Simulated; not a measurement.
# Ba2CaTeO6: one candidate structure, part 2 of 3

Aim: relax Ba2CaTeO6 from this start, structure reported for this formula (Fm-3m, No. 225), and see where it ends.

DFT PBE, scalar-relativistic, plane waves, PAW.

## 4. Relaxing cell and atoms

input.yaml reads:

```yaml
crystal:
  lattice:
    - [0.0, 4.2398185333, 4.2398185333]
    - [4.2398185333, 0.0, 4.2398185333]
    - [4.2398185333, 4.2398185333, 0.0]
  atoms:
    - { symbol: Ba, position: [0.25, 0.25, 0.25] }
    - { symbol: Ba, position: [0.75, 0.75, 0.75] }
    - { symbol: Ca, position: [0.0, 0.0, 0.0] }
    - { symbol: Te, position: [0.5, 0.5, 0.5] }
    - { symbol: O, position: [0.7304225597, 0.2695774403, 0.2695774403] }
    - { symbol: O, position: [0.2695774403, 0.7304225597, 0.2695774403] }
    - { symbol: O, position: [0.2695774403, 0.7304225597, 0.7304225597] }
    - { symbol: O, position: [0.7304225597, 0.2695774403, 0.7304225597] }
    - { symbol: O, position: [0.2695774403, 0.2695774403, 0.7304225597] }
    - { symbol: O, position: [0.7304225597, 0.7304225597, 0.2695774403] }
basis:
  ecutwfc: 420
kpoints:
  mp_grid: { grid: [6, 6, 6] }
hamiltonian:
  xc: pbe
scf:
  occupations: { method: gaussian, width: 0.02 }
output:
  forces: true
  stress: true
  eigenvalues: true
  write_density: true
  write_potential: true
  elf: true
  volumetric_format: npy
relax:
  adjacent_minimum: "off"
  f_tol: 0.01
  max_steps: 80
  cell: { stress_tol: 0.05 }
```

Run with:

```bash
$ dft run input.yaml --threads 1 --pin off --max-ram 2560MiB --backend cpu --events-out ev --progress --plain --runs-dir out
```

Standard output:

```text
Warning: RAYON_NUM_THREADS=1 ignored (pool sized by the plan → 1); use --threads N
Engine: dft, aarch64-unknown-linux-gnu
Pseudopotentials: kind: paw
Pseudopotential: Ba, paw, valence charge 10, recommended cutoff 420 eV (normal), Ba.paw
Pseudopotential: Ca, paw, valence charge 10, recommended cutoff 420 eV (normal), Ca.paw
Pseudopotential: Te, paw, valence charge 16, recommended cutoff 420 eV (normal), Te.paw
Pseudopotential: O, paw, valence charge 6, recommended cutoff 420 eV (normal), O.paw
Functional definition: PBE
  parameter kappa = 0.804
  parameter beta = 0.06672455060314922
  exchange = pbe_x(kappa = kappa, mu = beta*pi^2/3)
  correlation = pbe_c(beta = beta)
Crystal: 10 atoms, lattice volume = 152.430 Å³
Basis set: ecut = 420 eV, 2975 PW (Γ), exchange–correlation on 90×90×90 points (8 copies of the dense FFT grid, shifted against one another)
Bands: 51, of which v1, the nominal top of the filled ones, is band 41 counted from 1 (40 counted from 0)
Symmetry: 48 space group operations
Space group: Fm-3m (ITA 225), of the structure as read, at distance tolerance 5.3e-5 Å
k-points: 16 of 216
Non-local potential: Ba, projectors of the file, l = 0: 3, l = 1: 2, l = 2: 2, l = 3: 2
Non-local potential: Ca, projectors of the file, l = 0: 3, l = 1: 2, l = 2: 2
Non-local potential: Te, projectors of the file, l = 0: 2, l = 1: 2, l = 2: 2, l = 3: 2
Non-local potential: O, projectors of the file, l = 0: 2, l = 1: 2, l = 2: 1
PAW form: soft (Blöchl's): semilocal exchange-correlation on the pseudo side does not see the compensation charge
PAW one-centre angular grid: Ba, 194 points (default); XC on 64 Gauss nodes
PAW one-centre angular grid: Ca, 110 points (default); XC on 64 Gauss nodes
PAW one-centre angular grid: Te, 590 points (default); XC on 64 Gauss nodes
PAW one-centre angular grid: O, 110 points (default); XC on 64 Gauss nodes
Initial density: superposition of atomic densities (neutral atoms: chi_scale 0, normalization atom), corrected by the library's trained network
Initial wavefunctions: pseudopotential atomic-orbital guess
Functional: x = pbe(κ = 0.804, μ = 0.2195149727645171), c = pbe(β = 0.06672455060314922)
SCF iter   1: F=—  HF=-24109.285824 eV  |F-HF|=—  |Δ(HF+E_count)|=         —  Δρ=1.04e-3  dr2=1.48e-3  ethr=1.77e-3  ⟨swp⟩=9.1  Hψ=4065  notcnv=0  defer=3
preconditioner: auto → Resta (q_TF=auto, 2.460 Å⁻¹)  ε∞=3.9  [insulator: Δε(μ)=3.112 eV  Ē_g=14.298 eV  σ=0.020 eV  W_gap=1.00  n_scr=50 (ndim 8)  ℏωp=24.4 eV  f_vac=0.000  D(μ)=0.00/eV (n_scr^D=0)  ε∞_Penn≈3.9]
SCF iter   2: F=—  HF=-24109.287570 eV  |F-HF|=—  |Δ(HF+E_count)|=   1.75e-3  Δρ=4.94e-4  dr2=1.56e-4  ethr=1.81e-6  ⟨swp⟩=2.9  Hψ=2043  notcnv=0  defer=31
SCF iter   3: F=—  HF=-24109.288018 eV  |F-HF|=—  |Δ(HF+E_count)|=   4.48e-4  Δρ=2.33e-4  dr2=2.93e-5  ethr=1.90e-7  ⟨swp⟩=2.2  Hψ=1167  notcnv=0  defer=31
SCF iter   4: F=—  HF=-24109.288161 eV  |F-HF|=—  |Δ(HF+E_count)|=   1.43e-4  Δρ=8.46e-5  dr2=9.34e-6  ethr=3.57e-8  ⟨swp⟩=2.0  Hψ=1201  notcnv=0  defer=31
SCF iter   5: F=—  HF=-24109.288170 eV  |F-HF|=—  |Δ(HF+E_count)|=   8.10e-6  Δρ=1.89e-5  dr2=2.57e-7  ethr=1.14e-8  ⟨swp⟩=2.0  Hψ=1166  notcnv=0  defer=31
SCF iter   6: F=-24109.288170 eV  HF=-24109.288170 eV  |F-HF|=9.82e-11  |Δ(HF+E_count)|=   5.07e-7  Δρ=2.12e-6  dr2=4.43e-9  ethr=1.22e-10  ⟨swp⟩=15.5  Hψ=6744  notcnv=0
SCF 1 converged in 6 iterations: F = -24109.288170 eV  dr2 = 4.43e-9
relax step   1: F+E_penalty+E_count = -24109.28817003 eV  Δ(F+E_penalty+E_count) = +0.000e0 eV  max|allowed force component| = 7.750e-3 eV/Å  Δτ_max = 0.0000 Å  P = +0.315 GPa  Ω = 152.430 Å³  (6 SCF iters, dr2 threshold 1.00e-7 eV, accepted)
Crystal: 10 atoms, lattice volume = 153.013 Å³
Initial density: handed on by an earlier stage of this run
Initial wavefunctions: those handed on with the density
iter 1 solved again at ethr=5.81e-7 eV; its pass at ethr=3.10e-3 eV (dr2=4.76e-4 eV) is discarded
SCF iter   1: F=—  HF=-24109.286854 eV  |F-HF|=—  |Δ(HF+E_count)|=         —  Δρ=3.84e-4  dr2=4.52e-4  ethr=5.81e-7  ⟨swp⟩=2.3  Hψ=3134  notcnv=0
preconditioner: auto → Resta (q_TF=auto, 2.459 Å⁻¹)  ε∞=3.9  [insulator: Δε(μ)=3.087 eV  Ē_g=14.288 eV  σ=0.020 eV  W_gap=1.00  n_scr=50 (ndim 8)  ℏωp=24.4 eV  f_vac=0.000  D(μ)=0.00/eV (n_scr^D=0)  ε∞_Penn≈3.9]
SCF iter   2: F=—  HF=-24109.286736 eV  |F-HF|=—  |Δ(HF+E_count)|=   1.18e-4  Δρ=1.67e-4  dr2=8.43e-5  ethr=5.51e-7  ⟨swp⟩=2.0  Hψ=939  notcnv=0
SCF iter   3: F=—  HF=-24109.286786 eV  |F-HF|=—  |Δ(HF+E_count)|=   5.00e-5  Δρ=6.64e-5  dr2=5.23e-6  ethr=1.03e-7  ⟨swp⟩=2.0  Hψ=1088  notcnv=0
SCF iter   4: F=—  HF=-24109.286785 eV  |F-HF|=—  |Δ(HF+E_count)|=   5.04e-7  Δρ=2.38e-5  dr2=7.10e-7  ethr=6.38e-9  ⟨swp⟩=2.2  Hψ=1347  notcnv=0
SCF iter   5: F=-24109.286786 eV  HF=-24109.286786 eV  |F-HF|=9.35e-9  |Δ(HF+E_count)|=   1.27e-7  Δρ=5.84e-6  dr2=5.58e-8  ethr=3.03e-10  ⟨swp⟩=13.1  Hψ=7199  notcnv=0
SCF 2 converged in 5 iterations: F = -24109.286786 eV  dr2 = 5.58e-8
relax step   2: F+E_penalty+E_count = -24109.28678562 eV  Δ(F+E_penalty+E_count) = +1.384e-3 eV  max|allowed force component| = 1.167e-2 eV/Å  Δτ_max = 0.0012 Å  P = -0.095 GPa  Ω = 153.013 Å³  energy of the carried Pulay correction = -1.713e-3 eV  (5 SCF iters, dr2 threshold 2.48e-7 eV, accepted)
Crystal: 10 atoms, lattice volume = 152.851 Å³
iter 1 solved again at ethr=4.72e-8 eV; its pass at ethr=3.10e-3 eV (dr2=3.87e-5 eV) is discarded
SCF iter   1: F=—  HF=-24109.287276 eV  |F-HF|=—  |Δ(HF+E_count)|=         —  Δρ=1.27e-4  dr2=3.90e-5  ethr=4.72e-8  ⟨swp⟩=2.0  Hψ=3088  notcnv=0
preconditioner: auto → Resta (q_TF=auto, 2.459 Å⁻¹)  ε∞=3.9  [insulator: Δε(μ)=3.093 eV  Ē_g=14.290 eV  σ=0.020 eV  W_gap=1.00  n_scr=50 (ndim 8)  ℏωp=24.4 eV  f_vac=0.000  D(μ)=0.00/eV (n_scr^D=0)  ε∞_Penn≈3.9]
SCF iter   2: F=—  HF=-24109.287234 eV  |F-HF|=—  |Δ(HF+E_count)|=   4.17e-5  Δρ=5.87e-5  dr2=7.26e-6  ethr=4.72e-8  ⟨swp⟩=2.0  Hψ=950  notcnv=0
SCF iter   3: F=—  HF=-24109.287333 eV  |F-HF|=—  |Δ(HF+E_count)|=   9.88e-5  Δρ=1.19e-5  dr2=1.55e-7  ethr=8.85e-9  ⟨swp⟩=2.0  Hψ=1088  notcnv=0
SCF iter   4: F=—  HF=-24109.287333 eV  |F-HF|=—  |Δ(HF+E_count)|=   1.32e-8  Δρ=6.46e-6  dr2=5.10e-8  ethr=2.73e-11  ⟨swp⟩=12.1  Hψ=6608  notcnv=0
SCF iter   5: F=-24109.287333 eV  HF=-24109.287333 eV  |F-HF|=8.62e-10  |Δ(HF+E_count)|=   5.86e-9  Δρ=1.72e-6  dr2=3.55e-9  ethr=2.73e-11  ⟨swp⟩=7.9  Hψ=4757  notcnv=0
SCF 3 converged in 5 iterations: F = -24109.287333 eV  dr2 = 3.55e-9
relax step   3: F+E_penalty+E_count = -24109.28733285 eV  Δ(F+E_penalty+E_count) = -5.472e-4 eV  max|allowed force component| = 2.651e-3 eV/Å  Δτ_max = 0.0006 Å  P = +0.005 GPa  Ω = 152.851 Å³  energy of the carried Pulay correction = -1.237e-3 eV  (5 SCF iters, dr2 threshold 2.24e-8 eV, accepted)
Initial wavefunctions: pseudopotential atomic-orbital guess (no wavefunctions were taken with the density)
iter 1 solved again at ethr=4.09e-7 eV; its pass at ethr=3.10e-3 eV (dr2=3.35e-4 eV) is discarded
SCF iter   1: F=—  HF=-24109.288073 eV  |F-HF|=—  |Δ(HF+E_count)|=         —  Δρ=9.93e-5  dr2=3.51e-7  ethr=4.09e-7  ⟨swp⟩=3.6  Hψ=6437  notcnv=0
eigensolver tolerance schedule: the retry pair's looser diagonalisation over-reported the residual by 955.33 of it (diagonalisation noise at 0.14 of the residual, at the tolerance the schedule requests for it); recorded, not acted on — ethr = c·dr2/N_el stays at c = 1.0e-1
preconditioner: auto → Resta (q_TF=auto, 2.459 Å⁻¹)  ε∞=3.9  [insulator: Δε(μ)=3.093 eV  Ē_g=14.291 eV  σ=0.020 eV  W_gap=1.00  n_scr=50 (ndim 8)  ℏωp=24.4 eV  f_vac=0.000  D(μ)=0.00/eV (n_scr^D=0)  ε∞_Penn≈3.9]
SCF iter   2: F=—  HF=-24109.288287 eV  |F-HF|=—  |Δ(HF+E_count)|=   2.14e-4  Δρ=5.01e-5  dr2=8.94e-8  ethr=4.28e-10  ⟨swp⟩=2.6  Hψ=1563  notcnv=0
SCF iter   3: F=—  HF=-24109.288333 eV  |F-HF|=—  |Δ(HF+E_count)|=   4.67e-5  Δρ=1.12e-6  dr2=1.27e-9  ethr=1.09e-10  ⟨swp⟩=2.0  Hψ=1344  notcnv=0
SCF iter   4: F=—  HF=-24109.288333 eV  |F-HF|=—  |Δ(HF+E_count)|=   1.06e-8  Δρ=3.72e-7  dr2=1.82e-10  ethr=1.00e-12  ⟨swp⟩=9.7  Hψ=5390  notcnv=0
SCF iter   5: F=-24109.288333 eV  HF=-24109.288333 eV  |F-HF|=1.46e-11  |Δ(HF+E_count)|=  2.84e-10  Δρ=1.91e-7  dr2=3.70e-11  ethr=1.00e-12  ⟨swp⟩=6.2  Hψ=3645  notcnv=0
SCF 4 converged in 5 iterations: F = -24109.288333 eV  dr2 = 3.70e-11
relax step   4: F+E_penalty+E_count = -24109.28833349 eV  Δ(F+E_penalty+E_count) = -1.001e-3 eV  max|allowed force component| = 2.568e-3 eV/Å  Δτ_max = 0.0000 Å  P = +0.018 GPa  Ω = 152.851 Å³  stress off target by 1.82e-2 GPa  SCF on the basis re-selected at this cell (its energy is not comparable with the rows above)  (5 SCF iters)
basis re-selected at this cell: Δ(F+E_penalty+E_count) = -1.001e-3 eV, ΔP = +0.014 GPa vs the last step (what re-selecting the basis moved, of the pressure what is left beyond the Pulay correction that the steps carried, after the strain that the cell walked since its last selection, with what the two solves' SCF thresholds leave and, on support functions, any second-order correction that the steps lacked; it is no measure of the basis error at this ecutwfc). This SCF's stress stands 1.82e-2 GPa from its target on what of the cell is left free (relax.cell.stress_tol is 5.00e-2 GPa) and its largest allowed force component is 2.57e-3 eV/Å (relax.f_tol is 1.00e-2 eV/Å): within both
SCF converged after 5 iterations
Free energy (F): -24109.288333 eV
Harris-Foulkes:  -24109.288333 eV  (|F-HF|=1.46e-11)
Internal energy: -24109.288333 eV  (E = F + TS)
E sigma→0 (E₀):  -24109.288333 eV
Fermi energy:    10.353825 eV
--- Per-component energies (eV) ---
  E_band       = -349.749570
  E_kinetic    = 1857.634907
  E_local      = -4746.640966  (includes V_loc(G=0)·N_el)
  E_nonlocal   = 156.236114
  E_hartree    = 2120.659020
  E_xc         = -1046.847777
  E_vxc        = -1120.581891  (∫ρ·V_xc dr)
  E_paw        = -16925.742640  (= ΣΔE_a)
  E_vpaw       = -737.730090  (= ΣTr[D̂ρ^β])
  E_aug_tail   = 0.014413  (compensation charges beyond the density's cutoff)
  E_ewald      = -5524.601406
  E_smearing   = -0.000000  (= −TS)
  E_closure    = 0.000000  (closes the sum)
  Σ components = -24109.288333   (vs F -24109.288333, Δ=0.00e0)
--- Forces (eV/Å), atoms counted from 1 ---
  atom   1  Ba    -0.00000000     0.00000000     0.00000000
  atom   2  Ba     0.00000000     0.00000000    -0.00000000
  atom   3  Ca     0.00000000     0.00000000    -0.00000000
  atom   4  Te     0.00000000    -0.00000000     0.00000000
  atom   5  O     -0.00256800    -0.00000000    -0.00000000
  atom   6  O     -0.00000000    -0.00256800    -0.00000000
  atom   7  O      0.00256800     0.00000000     0.00000000
  atom   8  O      0.00000000     0.00256800     0.00000000
  atom   9  O     -0.00000000     0.00000000    -0.00256800
  atom  10  O      0.00000000    -0.00000000     0.00256800
  max |Σ_I F_I| component: 8.75e-18 eV/Å
--- Stress (GPa, compression-positive) ---
        0.018211      -0.000000      -0.000000
       -0.000000       0.018211      -0.000000
       -0.000000       0.000000       0.018211
  P = ⅓ Tr σ = 0.0182 GPa (0.182 kbar)
--- Band table (eV; the first three rows and the last of 16) ---
  k-point 0: bands = ["-28.8149", "-28.5558", "-28.5558", "-28.4743", "-28.4743", "-28.4743", "-16.5210", "-16.4054", "-10.2018", "-10.2018", "-10.2018", "-9.8536", "-7.6049", "-7.6049", "-7.6049", "-6.9905", "-6.9905", "-2.0275", "-2.0275", "-2.0275", "-1.6480", "-1.6480", "-1.6480", "-0.1945", "4.4053", "4.4053", "4.4053", "6.7687", "6.7687", "6.7687", "6.9120", "6.9120", "7.7772", "7.7772", "7.7772", "8.1332", "8.1332", "8.1332", "8.8073", "8.8073", "8.8073", "11.9002", "13.5830", "13.5830", "14.4176", "14.4176", "14.4176", "14.7459", "14.7459", "14.7459", "15.4906"]
  k-point 1: bands = ["-28.8148", "-28.5558", "-28.5558", "-28.4743", "-28.4743", "-28.4743", "-16.5118", "-16.4115", "-10.3172", "-10.1932", "-10.1932", "-9.7048", "-7.7016", "-7.7016", "-7.7005", "-6.9038", "-6.9038", "-1.9805", "-1.9805", "-1.9170", "-1.6462", "-1.6462", "-1.6303", "-0.0542", "4.2316", "4.3375", "4.3375", "6.6061", "6.7525", "6.7525", "6.9986", "6.9986", "7.6271", "7.6271", "7.8004", "7.8241", "8.0957", "8.0957", "8.6919", "8.6919", "8.7491", "12.2269", "13.8615", "13.8615", "14.4274", "14.6296", "14.6296", "14.9887", "14.9887", "15.0854", "15.7713"]
  k-point 2: bands = ["-28.8148", "-28.5558", "-28.5558", "-28.4743", "-28.4743", "-28.4743", "-16.4876", "-16.4295", "-10.4630", "-10.1754", "-10.1754", "-9.4673", "-7.9147", "-7.8509", "-7.8509", "-6.7752", "-6.7752", "-1.8641", "-1.8641", "-1.6927", "-1.6636", "-1.6636", "-1.5700", "0.2255", "3.8754", "4.2108", "4.2108", "6.3167", "6.7152", "6.7152", "7.1766", "7.1766", "7.1969", "7.3547", "7.3547", "7.9407", "7.9790", "7.9790", "8.5167", "8.5167", "8.6093", "12.8330", "14.4650", "14.4650", "14.5829", "15.0102", "15.0102", "15.5315", "15.6039", "15.6039", "16.3633"]
  k-point 15: bands = ["-28.8149", "-28.5558", "-28.5557", "-28.4743", "-28.4743", "-28.4743", "-16.4643", "-16.4447", "-10.3462", "-10.2112", "-10.2016", "-9.7238", "-7.9351", "-7.6391", "-7.5974", "-7.1057", "-6.8394", "-1.7412", "-1.6953", "-1.6403", "-1.6078", "-1.5390", "-1.4925", "0.2193", "4.0080", "4.3262", "4.4195", "5.8911", "6.3695", "6.5814", "6.7410", "7.0367", "7.2408", "7.3601", "7.4914", "7.6972", "7.6986", "7.7466", "7.8404", "8.2307", "8.6221", "12.6278", "15.2598", "15.4404", "15.6732", "15.6932", "15.7206", "15.8178", "15.8192", "16.3772", "16.6636"]
--- Relaxed structure (3 steps of the walk, 3 accepted, 1 SCFs on fresh bases) ---
  F+E_penalty+E_count = -24109.28833349 eV   max|allowed force component| = 2.568e-3 eV/Å   (the final SCF, on the basis selected at the relaxed cell)
  cell:  # Å, volume = 152.8510 Å³
    - [-7.643058049343386e-35, 4.243713607566431, 4.243713607566431]
    - [4.243713607566431, -3.2482996709709386e-34, 4.243713607566431]
    - [4.243713607566431, 4.243713607566431, 1.910764512335845e-35]
  atoms:
    - { symbol: Ba, position: [0.25, 0.25, 0.25] }
    - { symbol: Ba, position: [0.7500000000000001, 0.7500000000000001, 0.7500000000000001] }
    - { symbol: Ca, position: [7.671570120065717e-21, 7.671570120065714e-21, -7.671570120065738e-21] }
    - { symbol: Te, position: [0.5, 0.5, 0.5] }
    - { symbol: O, position: [0.7303533321073612, 0.26964666789263886, 0.2696466678926388] }
    - { symbol: O, position: [0.26964666789263886, 0.7303533321073612, 0.2696466678926388] }
    - { symbol: O, position: [0.2696466678926388, 0.7303533321073612, 0.7303533321073612] }
    - { symbol: O, position: [0.7303533321073612, 0.2696466678926388, 0.7303533321073612] }
    - { symbol: O, position: [0.26964666789263886, 0.26964666789263886, 0.7303533321073612] }
    - { symbol: O, position: [0.7303533321073612, 0.7303533321073612, 0.2696466678926388] }
```

Wall time 36 s (1 thread of Arm Neoverse V2, shared host); peak memory 0.5 GiB.

Relaxation path:

| step | E - E(step 1) (eV/cell) | largest force component (eV/Å) | pressure (GPa) | volume (Å³) |
| --- | --- | --- | --- | --- |
| 1 | 0.0000 | 0.0077 | 0.32 | 152.43 |
| 2 | 0.0014 | 0.0117 | -0.09 | 153.01 |
| 3 | 0.0008 | 0.0027 | 0.00 | 152.85 |
| 4 | -0.0002 | 0.0026 | 0.02 | 152.85 |

Step 1 is the start. Step 4 repeats the geometry before it on a plane-wave basis chosen anew for that cell, so its energy need not be comparable with the rows above.

Lengths and angles in the start's conventional setting:

|  | before | after | change |
| --- | --- | --- | --- |
| a (Å) | 8.480 | 8.487 | +0.1 % |
| b (Å) | 8.480 | 8.487 | +0.1 % |
| c (Å) | 8.480 | 8.487 | +0.1 % |
| volume (Å³/atom) | 15.24 | 15.29 | +0.3 % |
| shortest distance (Å) | 1.954 | 1.955 | +0.1 % |
| space group (0.01 Å) | Fm-3m | Fm-3m | same |

The run keeps the 48 symmetry operations of the start, so it could not have lowered the symmetry.

Axes a, b and c in the maps are those of this run's conventional cell (a, b, c = 8.487, 8.487, 8.487 Å).

Density in a lattice plane of the grid's cell (edges 8.49 and 8.49 Å, at 0.000 of the third edge), which holds Ca and Te and O.

Ten even steps from ' ' (0.03 e/Å³) to '@' (16.59 e/Å³):
```
::..        ::::      --++--      ::::        ..
                                                
                        ..                      
..                    ::--::                    
==::                  ::==::                  ::
--::                    ..                    ::
..                                              
                                                
++--      ::::        ..::..        ::::      --
@@**..  ..--==..    ..--==--..    ..==--..  ..**
++--      ::::        ..::..        ::::      --
                                                
..                                              
--::                    ..                    ::
==::                  ::==::                  ::
..                    ::--::                    
                        ..                      
                                                
::..        ::::      --++--      ::::        ..
==--..    ..==--..  ..**@@**..  ..--==..    ..--
```
Columns run along the first of these edges and rows up along the second, over one cell in 24 and 20 even steps from the bottom left corner. Atoms in the plane (fractional): Ca at (0.00, 0.00), Ca at (0.50, 0.50), Te at (0.00, 0.50), Te at (0.50, 1.00), O at (0.27, 0.00), O at (0.77, 0.50), O at (0.23, 0.50), O at (0.73, 1.00), O at (0.00, 0.27), O at (0.50, 0.77), O at (0.00, 0.73), O at (0.50, 0.23).

ELF in the same plane.

Ten even steps from '0' (0.01) to '9' (0.86):
```
997159988531013588995179
651027985223432258972015
221002320157875102320012
998400000588588500000489
489610001698489610001698
588500000489998400000588
875102320012221002320157
432258972015651027985223
013588995179997159988531
003684495199899159448630
013588995179997159988531
432258972015651027985223
875102320012221002320157
588500000489998400000588
489610001698489610001698
998400000588588500000489
221002320157875102320012
651027985223432258972015
997159988531013588995179
899159448630003684495199
```
Columns run along the first of these edges and rows up along the second, over one cell in 24 and 20 even steps from the bottom left corner. Atoms in the plane (fractional): Ca at (0.00, 0.00), Ca at (0.50, 0.50), Te at (0.00, 0.50), Te at (0.50, 1.00), O at (0.27, 0.00), O at (0.77, 0.50), O at (0.23, 0.50), O at (0.73, 1.00), O at (0.00, 0.27), O at (0.50, 0.77), O at (0.00, 0.73), O at (0.50, 0.23).

Both are smooth fields of the valence electrons: close to the nuclei they are not physical.

Outside the cores ELF peaks at 0.86 beside O, off the lines to its neighbours, 0.6 Å from O; 0.77 in the shell around O, 0.6 Å from O.

(Continued in part 3 of 3.)
